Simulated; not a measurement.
# Hf2ClO4: the cost of one run

Program: an electronic-structure code. Level of theory: DFT PBE+D3(BJ), scalar-relativistic, plane waves, PAW. These are calculated values, not measurements.

3 further runs of the same task are left out: 3 set aside as unsound or not needed. Runs told in other sessions of the task aren't counted.

## 1. Starting point

Conventional cell: a = 5.073 Å, b = 5.073 Å, c = 5.073 Å, α = 90.00°, β = 90.00°, γ = 90.00°. Hf (site symmetry m-3m) is surrounded by 8 O at 2.20 Å. O (site symmetry -43m) is surrounded by 4 Hf at 2.20 Å.

Coordinates:

```
CELL_PARAMETERS angstrom
0.00000 2.53671 2.53671
2.53671 0.00000 2.53671
2.53671 2.53671 0.00000
ATOMIC_POSITIONS crystal
Hf 0.00000 0.00000 0.00000
O 0.25000 0.25000 0.25000
O 0.75000 0.75000 0.75000
```

It is the result of an earlier relaxation at this level (volume 10.88 Å³/atom; gap on the mesh: 3.78 eV).

## 2. Plan of the scan

Atoms count from 1 in the order of the input.

Cl is moved over the surface cell at a fixed height above a rigid substrate; the origin of the map has the adsorbate above O6; the height is held at 3.10 Å.

The axes are (1) position of Cl7 along the first surface vector, from above O6: 6 values from 0.000 to 0.833, periodic; (2) position of Cl7 along the second surface vector, from above O6: 6 values from 0.000 to 0.833, periodic.

Nothing else is relaxed. Points are written as (first, second).

The two vectors of the plane (Å): (3.587, 0.000, 0.000); (-1.794, 3.107, 0.000).

## 3. Point (0/6, 0/6) of the map's two axes

The cell repeats along c, and a dipole correction in the vacuum removes the field between the copies.

input.yaml

```yaml
crystal:
  lattice:
    - [3.5874453701, 0.0, 0.0]
    - [-1.793722685, 3.1068188252, 0.0]
    - [0.0, 0.0, 21.4612281329]
  atoms:
    - { symbol: O, position: [0.0, 0.0, 0.1863826234] }
    - { symbol: Hf, position: [0.6666666667, 0.3333333333, 0.2205038869] }
    - { symbol: O, position: [0.3333333333, 0.6666666667, 0.2546251504] }
    - { symbol: O, position: [0.6666666667, 0.3333333333, 0.3182215794] }
    - { symbol: Hf, position: [0.3333333333, 0.6666666667, 0.352766583] }
    - { symbol: O, position: [0.0, 0.0, 0.3895969085] }
    - { symbol: Cl, position: [0.0, 0.0, 0.5340434416], spin: 1.0 }
basis:
  ecutwfc: 420
kpoints:
  mp_grid: { grid: [9, 9, 1] }
hamiltonian:
  xc: pbe
  pseudopotentials: { kind: paw, paw: { folder: soft_1 } }
  dispersion: d3bj
scf:
  occupations: { method: gaussian, width: 0.05 }
output:
  forces: true
  eigenvalues: true
  populations: true
magnetization:
  spin_polarized: true
efield:
  axis: 3
  dipole_correction: true
  ramp_width: 0.04
```

Run with:

```console
dft run input.yaml --threads 1 --pin off --max-ram 3072MiB --backend cpu --events-out ev --progress --plain --runs-dir out
```

Q: Estimate wall time and peak memory on 1 thread of Arm Neoverse V2, shared host.

About 57 s, with a peak of 0.54 GiB.
